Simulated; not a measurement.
A first try at a comparison of functionals at one structure of CaO, space group Fm-3m, using the program's Python interface.

`xc_cao.py`
```python
"""Functional comparison for CaO (totals differ with the potentials too)."""

import dft as az


def main() -> None:
    lattice = az.Lattice.of(
        (0.0, 2.4065, 2.4065),
        (2.4065, 0.0, 2.4065),
        (2.4065, 2.4065, 0.0),
    )
    sites = [
        ("Ca", (0.0, 0.0, 0.0)),
        ("O", (0.4065, 0.4065, 0.4065)),
    ]
    cao = az.Crystal(lattice=lattice)
    for symbol, position in sites:
        cao = cao.atom(symbol, position)

    job = (
        cao.calculation()
        .kpoints(6, 6, 6, center="gamma")
        .basis(510)
        .scf(tolerance=1e-08, max_iterations=100)
        .pseudopotentials("paw")
        .occupations("Fixed")
        .band_table()
    )

    rows = []
    for value in ["pbesol", "blyp", "pbe", "rpbe"]:
        data = job.functional(value).run().report
        rows.append((value, data["free_energy_ev"] / len(data["lattice"]["sites"]), data["n_iterations"], data["gap_by_band_count_ev"], data["n_kpoints"]))

    print("  functional   F/atom (eV)    iterations  gap by band count (eV)      k-points")
    for row in rows:
        print(f"{str(row[0]):>12s}  {row[1]:12.5f}  {row[2]:12d}  {row[3]:22.3f}  {row[4]:12d}")


if __name__ == "__main__":
    main()
```

```console
$ python xc_cao.py
  functional   F/atom (eV)    iterations  gap by band count (eV)      k-points
      pbesol   -1178.60778             7                   4.192            32
        blyp   -1197.38970             7                   4.488            32
         pbe   -1193.39112             7                   4.327            32
        rpbe   -1196.34576             7                   4.510            32
```

No error stopped it. What is wrong with the input all the same?

The correction:

```diff
--- before
+++ after
@@ -13,3 +13,3 @@
         ("Ca", (0.0, 0.0, 0.0)),
-        ("O", (0.4065, 0.4065, 0.4065)),
+        ("O", (0.5, 0.5, 0.5)),
     ]
```

After the fix:

`python xc_cao.py` gives:
```text
  functional   F/atom (eV)    iterations  gap by band count (eV)      k-points
      pbesol   -1179.05131             8                   3.556            16
        blyp   -1197.88842             7                   3.753            16
         pbe   -1193.86335             9                   3.655            16
        rpbe   -1196.83088             7                   3.764            16
```

Caveats:
- Semilocal gaps usually lie well under measured ones.
- The starting cell is as deposited in a crystallographic database; the results hold for this polymorph, which needn't be the stable one.
- Gaps and levels are Kohn-Sham values on a finite set of k-points.
- Total energies of different functionals can't be compared; pressures, moments and gaps at this one structure can.
- Timing: 1.1 s on 1 thread of AMD EPYC 9R45 96-Core Processor (Zen 5), on a shared host, peak memory 0.34 GiB.
